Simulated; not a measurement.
**GeNH₂+ (triplet): one geometry, many settings**

What do other methods and options give for GeNH₂+ (triplet) at this geometry, and how long do they take?

Program: an electronic-structure code, Gaussian basis. Level of theory: the settings change from run to run. These are calculated values, not measurements.

23 further runs of the same task are left out: 6 that didn't finish, 17 set aside as unsound or not needed.

**1. The system**

The geometry is a PBE0/def2-TZVP stationary point (not a proven minimum) of the parent state, kept for this charge and spin. No spin-orbit coupling is included. The filled d shell of Ge may be among the frozen orbitals whatever the setting's name suggests; the logs give the count.

4 atoms, charge 1, spin multiplicity 3.

Atoms are counted from 1 here; the program's logs count them from 0.

Bond lengths: Ge1–N2 2.315 Å, N2–H3 1.021 Å, N2–H4 1.021 Å. Angles: Ge1–N2–H3 125.6°, Ge1–N2–H4 125.6°, H3–N2–H4 108.9°.

**2. CCSD(T) on UHF/STO-3G**

The input, in.yaml:

```yaml
crystal:
  periodic: [false, false, false]
  atoms:
    - {symbol: Ge, position_ang: [0.000000, 0.000000, 0.431903]}
    - {symbol: N, position_ang: [0.000000, 0.000000, -1.883353]}
    - {symbol: H, position_ang: [0.000000, 0.830871, -2.477269]}
    - {symbol: H, position_ang: [0.000000, -0.830871, -2.477269]}
basis:
  gaussian: {orbitals: STO-3G}
total_charge: 1
magnetization: {spin_polarized: true, initial_magnetization: 2}
correlation: {method: ccsd_t, electrons: outside_noble_gas}
```

Launch:

```console
> dft run in.yaml --threads 1 --pin off --events-out ev --progress --plain --max-ram 2393MiB
```

Standard output:

```text
Functional definition: HF
  name "HF"
  cite "Fock, Z. Phys. 61, 126 (1930) doi:10.1007/BF01340294"
  parent pbe
  exchange = exact_x
  correlation = 0
262 factors; integrals over basis functions are off by at most 3.0e-5 eV
mean field evaluation 1: about -57317.0904 eV, gradient 9.7e0 eV
mean field evaluation 2: about -57317.1212 eV, gradient 9.7e0 eV
mean field evaluation 4: about -57317.8607 eV, gradient 6.2e-1 eV
mean field evaluation 8: about -57317.8690 eV, gradient 1.1e-2 eV
mean field evaluation 16: about -57317.8385 eV, gradient 2.7e-1 eV
mean field evaluation 32: about -57317.8690 eV, gradient 1.6e-5 eV
mean field evaluation 64: about -57316.9321 eV, gradient 6.5e0 eV
mean field evaluation 96: about -57315.0666 eV, gradient 1.4e-3 eV
mean field evaluation 128: about -57314.3127 eV, gradient 2.0e-1 eV
mean field evaluation 160: about -57314.8871 eV, gradient 2.7e0 eV
mean field evaluation 192: about -57315.0469 eV, gradient 6.3e-2 eV
mean field -57317.86901159 eV, -2106.3928347289 hartree, gradient 1.2e-6 eV, S^2 2.018676; 10 other end points of the search recorded, 0 dependent functions left out
determinant -57317.86901159 eV, -2106.3928347289 hartree, with singles and doubles -57319.92045574 eV, -2106.4682239108 hartree
determinant -57317.80190825 eV, -2106.3903687268 hartree, with singles and doubles -57319.84846758 eV, -2106.4655783948 hartree
determinant -57315.34741846 eV, -2106.3001678905 hartree, with singles and doubles -57317.41569770 eV, -2106.3761757508 hartree
determinant -57315.06655767 eV, -2106.2898464469 hartree, with singles and doubles -57316.93426471 eV, -2106.3584834147 hartree
determinant -57317.86901159 eV, -2106.3928347289 hartree, with singles and doubles -57319.92104590 eV, -2106.4682455988 hartree
determinant -57317.80190825 eV, -2106.3903687268 hartree, with singles and doubles -57319.84905427 eV, -2106.4655999551 hartree
15 core orbitals not correlated, not the lowest: weight in the atoms' cores, before any rotation towards them, 0.923 or more for the frozen orbitals, at most 0.077 for the correlated occupied ones
reference -57317.86901159 eV, -2106.3928347289 hartree; 6, 4 occupied and 4, 6 virtual orbitals, 262 factors
second order -1.39399021 eV of doubles, -0.00000000 eV of singles
cycle   1  -2.05203175 eV  change    2.6e-6 eV  update   1.9e-6
perturbative correction -0.01836363 eV, -0.0006748511 hartree
Total energy: -57319.93940698 eV, -2106.4689203560 hartree
```

Wall time 1.4 s (1 thread of Intel Xeon Platinum 8259CL at 2.50GHz, shared host).

From the report: ⟨S²⟩ of the determinant 2.019 (pure triplet: 2.00); correlation -2.0704 eV; T1 0.011; largest double amplitude 0.10.

**3. MP2 on ROHF/cc-pVDZ**

Changes to in.yaml since step 2:

```diff
@@ -8,5 +8,6 @@
 basis:
-  gaussian: {orbitals: STO-3G}
+  gaussian: {orbitals: cc-pVDZ}
 total_charge: 1
-magnetization: {spin_polarized: true, initial_magnetization: 2}
-correlation: {method: ccsd_t, electrons: outside_noble_gas}
+magnetization: {spin_polarized: false, initial_magnetization: 2}
+correlation: {method: mp2, electrons: outside_noble_gas}
+accuracy: high
```

Launched as before.

Standard output:

```text
Functional definition: HF
  name "HF"
  cite "Fock, Z. Phys. 61, 126 (1930) doi:10.1007/BF01340294"
  parent pbe
  exchange = exact_x
  correlation = 0
1040 factors; integrals over basis functions are off by at most 4.4e-9 eV
mean field evaluation 1: about -57964.5222 eV, gradient 5.5e1 eV
mean field evaluation 2: about -57964.5703 eV, gradient 5.5e1 eV
mean field evaluation 4: about -57977.0146 eV, gradient 1.2e1 eV
mean field evaluation 8: about -57977.7157 eV, gradient 3.9e-1 eV
mean field evaluation 16: about -57977.7165 eV, gradient 1.4e-8 eV
mean field evaluation 32: about -57964.5494 eV, gradient 2.7e1 eV
mean field evaluation 64: about -57972.9128 eV, gradient 2.2e-1 eV
mean field evaluation 96: about -57974.5502 eV, gradient 2.5e-1 eV
mean field evaluation 128: about -57977.7009 eV, gradient 2.2e-1 eV
mean field evaluation 160: about -57977.6088 eV, gradient 1.6e-1 eV
mean field evaluation 192: about -57964.0351 eV, gradient 3.1e1 eV
mean field evaluation 224: about -57977.5985 eV, gradient 4.1e-5 eV
mean field -57977.71652955 eV, -2130.6417837532 hartree, gradient 1.4e-8 eV, S^2 2.000000; 11 other end points of the search recorded, 0 dependent functions left out
mean field evaluation 256: about -57977.9302 eV, gradient 6.3e-1 eV
mean field evaluation 288: about -57977.8401 eV, gradient 4.3e-1 eV
mean field evaluation 320: about -57967.3311 eV, gradient 1.4e1 eV
mean field evaluation 352: about -57977.8328 eV, gradient 1.1e-1 eV
15 core orbitals not correlated: weight in the atoms' cores, before any rotation towards them, 1.000 or more for the frozen orbitals, at most 0.000 for the correlated occupied ones
reference -57977.71652955 eV, -2130.6417837532 hartree; 6, 4 occupied and 30, 32 virtual orbitals, 1040 factors
second order -5.04504241 eV of doubles, -0.13078924 eV of singles
Total energy: -57982.89236120 eV, -2130.8319920581 hartree
```

Wall time 12 s (1 thread of Intel Xeon Platinum 8259CL at 2.50GHz, shared host).

**4. CCSD/cc-pVDZ**

Changes to in.yaml since step 3:

```diff
@@ -11,3 +11,3 @@
 magnetization: {spin_polarized: false, initial_magnetization: 2}
-correlation: {method: mp2, electrons: outside_noble_gas}
-accuracy: high
+hamiltonian: {xc: {name: PBE}}
+correlation: {method: ccsd, electrons: outside_noble_gas}
```

Same command.

Standard output:

```text
Functional definition: PBE
  name "PBE"
  cite "Perdew, Burke & Ernzerhof, Phys. Rev. Lett. 77, 3865 (1996) doi:10.1103/PhysRevLett.77.3865"
  parent pbe
  parameter kappa = 0.804
  parameter beta = 0.06672455060314922
  exchange = pbe_x(kappa = kappa, mu = beta*pi^2/3)
  correlation = pbe_c(beta = beta)
553 factors; integrals over basis functions are off by at most 1.2e-3 eV
mean field evaluation 1: about -57987.0279 eV, gradient 1.0e2 eV
mean field evaluation 2: about -57987.0210 eV, gradient 1.0e2 eV
mean field evaluation 4: about -57970.9818 eV, gradient 8.4e1 eV
mean field evaluation 8: about -58018.9827 eV, gradient 4.6e0 eV
mean field evaluation 16: about -58019.1969 eV, gradient 1.1e-2 eV
mean field evaluation 32: about -58016.9092 eV, gradient 2.1e-6 eV
mean field evaluation 64: about -58016.4794 eV, gradient 8.4e-1 eV
mean field evaluation 96: about -58019.0525 eV, gradient 1.8e-2 eV
mean field evaluation 128: about -57995.8038 eV, gradient 1.8e1 eV
mean field -58019.19500161 eV, -2132.1660894862 hartree, gradient 1.7e-6 eV, S^2 2.000000; 10 other end points of the search recorded, 0 dependent functions left out
mean field evaluation 160: about -57977.8998 eV, gradient 1.5e-1 eV
mean field evaluation 192: about -57977.8032 eV, gradient 1.6e0 eV
15 core orbitals not correlated: weight in the atoms' cores, before any rotation towards them, 1.000 or more for the frozen orbitals, at most 0.000 for the correlated occupied ones
reference -57977.13659969 eV, -2130.6204717241 hartree; 6, 4 occupied and 30, 32 virtual orbitals, 553 factors
second order -5.25147739 eV of doubles, -0.36919856 eV of singles
cycle   1  -6.08674109 eV  change   -4.7e-1 eV  update   6.4e-2
cycle   2  -6.28237060 eV  change   -2.0e-1 eV  update   2.5e-2
cycle   3  -6.34677131 eV  change   -6.4e-2 eV  update   1.1e-2
cycle   4  -6.35097391 eV  change   -4.2e-3 eV  update   4.0e-3
cycle   5  -6.35269991 eV  change   -1.7e-3 eV  update   1.6e-3
cycle   6  -6.35292134 eV  change   -2.2e-4 eV  update   7.7e-4
cycle   7  -6.35303413 eV  change   -1.1e-4 eV  update   3.1e-4
cycle   8  -6.35312528 eV  change   -9.1e-5 eV  update   1.3e-4
cycle   9  -6.35310877 eV  change    1.7e-5 eV  update   5.8e-5
cycle  10  -6.35310005 eV  change    8.7e-6 eV  update   2.0e-5
cycle  11  -6.35309617 eV  change    3.9e-6 eV  update   7.1e-6
Total energy: -57983.48969586 eV, -2130.8539437020 hartree
```

Wall time 12 s (1 thread of Intel Xeon Platinum 8259CL at 2.50GHz, shared host).

From the report: correlation -6.3531 eV; T1 0.025; largest double amplitude 0.07. The orbitals are Kohn-Sham ones, so correlation energy and T1 don't compare with those on Hartree-Fock orbitals.

**5. NEVPT2(2,4)/6-31G***

Changes to in.yaml since step 4:

```diff
@@ -8,6 +8,7 @@
 basis:
-  gaussian: {orbitals: cc-pVDZ}
+  gaussian: {orbitals: "6-31G*"}
 total_charge: 1
 magnetization: {spin_polarized: false, initial_magnetization: 2}
-hamiltonian: {xc: {name: PBE}}
-correlation: {method: ccsd, electrons: outside_noble_gas}
+correlation: {method: sc_nevpt2, electrons: outside_noble_gas, active_space: {window: {electrons: 2, orbitals: 4}}}
+scf: {lower_state_search: off}
+output: {forces: true}
```

The command is unchanged.

Standard output:

```text
Functional definition: HF
  name "HF"
  cite "Fock, Z. Phys. 61, 126 (1930) doi:10.1007/BF01340294"
  parent pbe
  exchange = exact_x
  correlation = 0
these checks for a lower state are left out or cut short: stability, starts, cluster_reference, orbital_swaps, neighbouring_geometries, increment
511 factors; integrals over basis functions are off by at most 6.6e-4 eV
mean field evaluation 1: about -57957.8361 eV, gradient 5.5e1 eV
mean field evaluation 2: about -57957.8361 eV, gradient 5.5e1 eV
mean field evaluation 4: about -57969.8232 eV, gradient 1.2e1 eV
mean field evaluation 8: about -57970.5433 eV, gradient 1.3e-1 eV
mean field -57970.54314149 eV, -2130.3781666043 hartree, gradient 5.5e-7 eV, S^2 2.000000; 0 other end points of the search recorded, 0 dependent functions left out
reference -57970.54314149 eV, -2130.3781666043 hartree; 21, 19 occupied and 33, 35 virtual orbitals, 511 factors
state -57970.54494559 eV, -2130.3782329037 hartree
state -57970.54494559 eV, -2130.3782329037 hartree; corrected -57975.62996925 eV, -2130.5651040766 hartree
WARN: 2 active orbitals are nearly empty or full. The corrections depend on them more than the energy does, and are more stable in an active space without them
the calculation of the forces begins
Total energy: -57975.62996925 eV, -2130.5651040766 hartree
Atom 0 at     0.000000     0.000000     0.431903 Å, force    -0.000000    -0.000000    -0.563652 eV/Å
Atom 1 at     0.000000     0.000000    -1.883353 Å, force     0.000000    -0.000000     0.856572 eV/Å
Atom 2 at     0.000000     0.830871    -2.477269 Å, force    -0.000000     0.293040    -0.146460 eV/Å
Atom 3 at     0.000000    -0.830871    -2.477269 Å, force    -0.000000    -0.293040    -0.146460 eV/Å
Dipole moment:     0.000000    -0.000000    -0.721649 e Å
Checks for a lower state left out: stability, starts, cluster_reference, orbital_swaps, neighbouring_geometries, increment
```

Run time: 12 s. Hardware: 1 thread of Intel Xeon Platinum 8259CL at 2.50GHz, shared host.

From the report: 8 determinants; active occupations 1.00, 1.00, 0.00, 0.00. The report marks this result as in doubt.

**6. CCSDT(Q)/B/STO-3G**

The input, in.yaml:

```yaml
crystal:
  periodic: [false, false, false]
  atoms:
    - {symbol: Ge, position_ang: [0.000000, 0.000000, 0.431903]}
    - {symbol: N, position_ang: [0.000000, 0.000000, -1.883353]}
    - {symbol: H, position_ang: [0.000000, 0.830871, -2.477269]}
    - {symbol: H, position_ang: [0.000000, -0.830871, -2.477269]}
basis:
  gaussian: {orbitals: STO-3G}
total_charge: 1
magnetization: {spin_polarized: true, initial_magnetization: 2}
hamiltonian: {xc: {name: PBE0}}
correlation: {method: ccsdt_q_b, electrons: valence}
accuracy: high
```

The command is unchanged.

Standard output:

```text
Functional definition: PBE0
  name "PBE0"
  cite "Adamo & Barone, J. Chem. Phys. 110, 6158 (1999) doi:10.1063/1.478522"
  cite "Perdew, Burke & Ernzerhof, Phys. Rev. Lett. 77, 3865 (1996) doi:10.1103/PhysRevLett.77.3865"
  parent pbe
  parameter a = 0.25
  parameter kappa = 0.804
  parameter beta = 0.06672455060314922
  exchange = (1 - a)*pbe_x(kappa = kappa, mu = beta*pi^2/3) + a*exact_x
  correlation = pbe_c(beta = beta)
328 factors; integrals over basis functions are off by at most 1.7e-8 eV
mean field evaluation 1: about -57327.5502 eV, gradient 3.8e1 eV
mean field evaluation 2: about -57327.5593 eV, gradient 3.8e1 eV
mean field evaluation 4: about -57350.9648 eV, gradient 1.0e1 eV
mean field evaluation 8: about -57351.4345 eV, gradient 6.2e-1 eV
mean field evaluation 16: about -57351.4332 eV, gradient 1.8e-3 eV
mean field evaluation 32: about -57340.0095 eV, gradient 1.6e1 eV
mean field evaluation 64: about -57351.4254 eV, gradient 1.4e-1 eV
mean field evaluation 96: about -57344.4829 eV, gradient 1.3e1 eV
mean field evaluation 128: about -57345.6217 eV, gradient 8.5e0 eV
mean field evaluation 160: about -57351.4283 eV, gradient 7.5e-2 eV
mean field -57351.43316596 eV, -2107.6262946513 hartree, gradient 2.6e-8 eV, S^2 2.008513; 10 other end points of the search recorded, 0 dependent functions left out
10 core orbitals not correlated: weight in the atoms' cores, before any rotation towards them, 1.000 or more for the frozen orbitals, at most 0.000 for the correlated occupied ones
reference -57317.48623574 eV, -2106.3787679757 hartree; 11, 9 occupied and 4, 6 virtual orbitals, 328 factors
second order -1.52207805 eV of doubles, -0.18462963 eV of singles
cycle   1  -2.06378247 eV  change   -3.6e-1 eV  update   6.5e-2
cycle   2  -2.30520765 eV  change   -2.4e-1 eV  update   3.2e-2
cycle   3  -2.37396279 eV  change   -6.9e-2 eV  update   1.5e-2
cycle   4  -2.38072179 eV  change   -6.8e-3 eV  update   6.4e-3
cycle   5  -2.38511416 eV  change   -4.4e-3 eV  update   3.6e-3
cycle   6  -2.38796520 eV  change   -2.9e-3 eV  update   2.0e-3
cycle   7  -2.38861567 eV  change   -6.5e-4 eV  update   1.5e-3
cycle   8  -2.38893657 eV  change   -3.2e-4 eV  update   9.0e-4
cycle   9  -2.38891413 eV  change    2.2e-5 eV  update   8.2e-4
cycle  10  -2.38882226 eV  change    9.2e-5 eV  update   7.9e-4
cycle  11  -2.38879368 eV  change    2.9e-5 eV  update   2.9e-4
cycle  12  -2.38883194 eV  change   -3.8e-5 eV  update   1.5e-4
cycle  13  -2.38883195 eV  change   -7.9e-9 eV  update   9.3e-5
cycle  14  -2.38884940 eV  change   -1.7e-5 eV  update   4.7e-5
cycle  15  -2.38885258 eV  change   -3.2e-6 eV  update   2.8e-5
cycle  16  -2.38885215 eV  change    4.3e-7 eV  update   1.3e-5
cycle  17  -2.38885151 eV  change    6.4e-7 eV  update   5.5e-6
cycle  18  -2.38885072 eV  change    7.8e-7 eV  update   4.0e-6
cycle  19  -2.38885035 eV  change    3.8e-7 eV  update   2.1e-6
cycle  20  -2.38885003 eV  change    3.1e-7 eV  update   1.6e-6
cycle  21  -2.38884976 eV  change    2.8e-7 eV  update   1.1e-6
cycle  22  -2.38884955 eV  change    2.1e-7 eV  update   5.9e-7
cycle  23  -2.38884949 eV  change    6.1e-8 eV  update   4.4e-7
cycle  24  -2.38884946 eV  change    3.3e-8 eV  update   3.4e-7
cycle  25  -2.38884943 eV  change    2.5e-8 eV  update   2.0e-7
cycle  26  -2.38884943 eV  change   3.4e-10 eV  update   1.4e-7
cycle  27  -2.38884945 eV  change   -1.7e-8 eV  update   7.4e-8
cycle  28  -2.38884946 eV  change   -7.2e-9 eV  update   2.7e-8
cycle  29  -2.38884916 eV  change    2.9e-7 eV  update   5.7e-8
cycle  30  -2.38884903 eV  change    1.3e-7 eV  update   2.8e-8
cycle  31  -2.38884900 eV  change    3.5e-8 eV  update   2.6e-8
cycle  32  -2.38884899 eV  change    8.8e-9 eV  update   3.1e-8
cycle  33  -2.38884899 eV  change    3.6e-9 eV  update   1.0e-8
cycle  34  -2.38884899 eV  change  -3.2e-10 eV  update   4.6e-9
cycle  35  -2.38884899 eV  change  -1.2e-10 eV  update   3.8e-9
cycle  36  -2.38884899 eV  change   1.3e-11 eV  update   3.2e-9
cycle  37  -2.38884899 eV  change  -2.1e-10 eV  update   1.3e-9
perturbative correction -0.00025594 eV, -0.0000094058 hartree
Total energy: -57319.87534067 eV, -2106.4665659626 hartree
```

Wall time 23 s (1 thread of Intel Xeon Platinum 8259CL at 2.50GHz, shared host); peak memory 0.41 GiB.

From the report: ⟨S²⟩ of the determinant 2.009 (pure triplet: 2.00); correlation -2.3891 eV; T1 0.020; largest double amplitude 0.10. The orbitals are Kohn-Sham ones, so correlation energy and T1 don't compare with those on Hartree-Fock orbitals.

**7. NEVPT2(8,5)/cc-pVDZ**

The input, in.yaml:

```yaml
crystal:
  periodic: [false, false, false]
  atoms:
    - {symbol: Ge, position_ang: [0.000000, 0.000000, 0.431903]}
    - {symbol: N, position_ang: [0.000000, 0.000000, -1.883353]}
    - {symbol: H, position_ang: [0.000000, 0.830871, -2.477269]}
    - {symbol: H, position_ang: [0.000000, -0.830871, -2.477269]}
basis:
  gaussian: {orbitals: cc-pVDZ, point_charges: [{charge: 1.00, position_ang: [4.957, -0.180, 0.417]}]}
total_charge: 1
magnetization: {spin_polarized: false, initial_magnetization: 2}
hamiltonian: {pseudopotentials: {relativity: none}}
correlation: {method: sc_nevpt2, electrons: valence, active_space: {window: {electrons: 8, orbitals: 5}, states: [{multiplicity: 3, weights: [1, 1, 1, 1]}], root: 1}}
```

Same command.

Standard output:

```text
Functional definition: HF
  name "HF"
  cite "Fock, Z. Phys. 61, 126 (1930) doi:10.1007/BF01340294"
  parent pbe
  exchange = exact_x
  correlation = 0
982 factors; integrals over basis functions are off by at most 1.8e-7 eV
mean field evaluation 1: about -57961.7734 eV, gradient 5.5e1 eV
mean field evaluation 2: about -57961.8253 eV, gradient 5.4e1 eV
mean field evaluation 4: about -57969.4693 eV, gradient 1.9e1 eV
mean field evaluation 8: about -57974.8300 eV, gradient 4.6e0 eV
mean field evaluation 16: about -57975.0208 eV, gradient 1.1e-1 eV
mean field evaluation 32: about -57975.0208 eV, gradient 2.7e-2 eV
mean field evaluation 64: about -57966.7804 eV, gradient 2.3e1 eV
mean field evaluation 96: about -57965.9337 eV, gradient 9.5e0 eV
mean field evaluation 128: about -57974.9400 eV, gradient 1.0e0 eV
mean field evaluation 160: about -57974.9718 eV, gradient 1.5e-1 eV
mean field -57975.02104435 eV, -2130.5427264992 hartree, gradient 1.4e-6 eV, S^2 2.000000; 8 other end points of the search recorded, 0 dependent functions left out
reference -57975.02104435 eV, -2130.5427264992 hartree; 21, 19 occupied and 30, 32 virtual orbitals, 982 factors
state -57974.95224139 eV, -2130.5401980369 hartree
state -57971.85163909 eV, -2130.4262530043 hartree
state -57968.10035215 eV, -2130.2883957520 hartree
state -57968.07479489 eV, -2130.2874565399 hartree
state -57974.95224139 eV, -2130.5401980369 hartree; corrected -57980.09777501 eV, -2130.7292929099 hartree
state -57971.85163909 eV, -2130.4262530043 hartree; corrected -57977.32870305 eV, -2130.6275313921 hartree
state -57968.10035215 eV, -2130.2883957520 hartree; corrected -57973.65601817 eV, -2130.4925627125 hartree
state -57968.07479489 eV, -2130.2874565399 hartree; corrected -57973.52962189 eV, -2130.4879177346 hartree
Total energy: -57977.32870305 eV, -2130.6275313921 hartree
```

Wall time 11 s (1 thread of Intel Xeon Platinum 8259CL at 2.50GHz, shared host).

From the report: 25 determinants; active occupations (of the averaged states) 1.92, 1.75, 1.58, 1.51, 1.24.

**8. The runs in one table**

Where basis and cores are those of an earlier UCCSDT(Q)/cc-pVDZ run (-57983.9372 eV), and the state is the same kind, the miss against it is given. † marks a result that the program doubts.

| level | correlated | functions | energy (eV) | from UCCSDT(Q) (meV) | time |
| --- | --- | --- | --- | --- | --- |
| CCSD(T) on UHF/STO-3G | outside noble gas | 25 | -57319.9394 |  | 1.4 s |
| MP2 on ROHF/cc-pVDZ | outside noble gas | 51 | -57982.8924 | 1044.8 | 12 s |
| CCSD/cc-pVDZ (on PBE orbitals) | outside noble gas | 51 | -57983.4897 | 447.5 | 12 s |
| NEVPT2(2,4)/6-31G* † | outside noble gas | 54 | -57975.6300 |  | 12 s |
| CCSDT(Q)/B/STO-3G (on PBE0 orbitals) | valence | 25 | -57319.8753 |  | 23 s |
| NEVPT2(8,5)/cc-pVDZ (excited root 1 of an average, beside a point charge) | valence | 51 | -57977.3287 |  | 11 s |

**9. What came out**

| quantity | value |
| --- | --- |
| runs | 6 |
| quickest | CCSD(T) on UHF/STO-3G, 1.4 s |
| slowest | CCSDT(Q)/B/STO-3G (on PBE0 orbitals), 23 s |

Total energies in different bases, with other cores or another treatment of relativity can't be set against each other. CCSDT(Q)/B/STO-3G (on PBE0 orbitals) took 16 times as long as CCSD(T) on UHF/STO-3G; the jobs differ in more than the method. Among the correlated runs with a miss given, it spans +447 to +1045 meV. Cores frozen from Kohn-Sham orbitals shift the total energy.
